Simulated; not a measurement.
Crystal: TaOs3.

```xyz
4
Lattice="2.7876 0.0000 0.0000 -1.3938 2.4142 0.0000 0.0000 0.0000 9.0870" Properties=species:S:1:pos:R:3 pbc="T T T"
Os    0.0000    1.6094    6.6809
Os    0.0000    1.6094    2.4061
Os    1.3938    0.8047    4.5435
Ta    1.3938    0.8047    0.0000
```

The cell comes from a database or a generator and needn't be the stable form of this composition.

- Program: an electronic-structure code
- Task: single point
- Functional: PBE
- Potentials or basis: built-in PAW
- Cutoff: 420 eV (not typed: the program's choice for these potentials)
- k mesh: 11 × 11 × 3
- Occupations: fermi-dirac, width 0.05 eV
- Spin: no spin polarisation

On this cell: pressure -1.1 GPa; largest force 0.173 eV/Å; band gap on the k mesh none (metal or under the smearing width).

The same run follows on a disturbed copy (atoms moved at random, drawn with an rms of 0.05 Å):

```
CELL_PARAMETERS angstrom
2.78765 0.00000 0.00000
-1.39382 2.41417 0.00000
0.00000 0.00000 9.08699
ATOMIC_POSITIONS crystal
Os 0.33045 0.66127 0.73407
Os 0.33005 0.66222 0.26591
Os 0.66255 0.33093 0.50422
Ta 0.66110 0.34442 0.00641
```

Question: What changes?

Answer: The energy (extrapolated to zero smearing) moves by +7.8 meV/atom; pressure -0.4 GPa; largest force 0.670 eV/Å; band gap on the k mesh none (metal or under the smearing width).

Forces on the atoms (eV/Å):
```
Os  -0.069  0.074  0.663
Os  -0.050  0.056  0.609
Os   0.069 -0.065 -0.621
Ta   0.050 -0.065 -0.650
```

Stress tensor (GPa, compression positive):
```
-0.58 -0.11 -0.12
-0.11 -0.91  0.13
-0.12  0.13  0.29
```

Time and hardware: of two timed runs behind this (PBE single point; inputs of 4 atoms), the shorter needed 2.1 s of wall time and the longer 10 s, on 2 threads of AMD EPYC 7R43 (Zen 3). Launch command: `dft run input.yaml --threads 2 --pin off --max-ram 5120MiB --backend cpu --events-out ev --progress --plain --runs-dir out`. The hosts were shared, and the program was a development build.
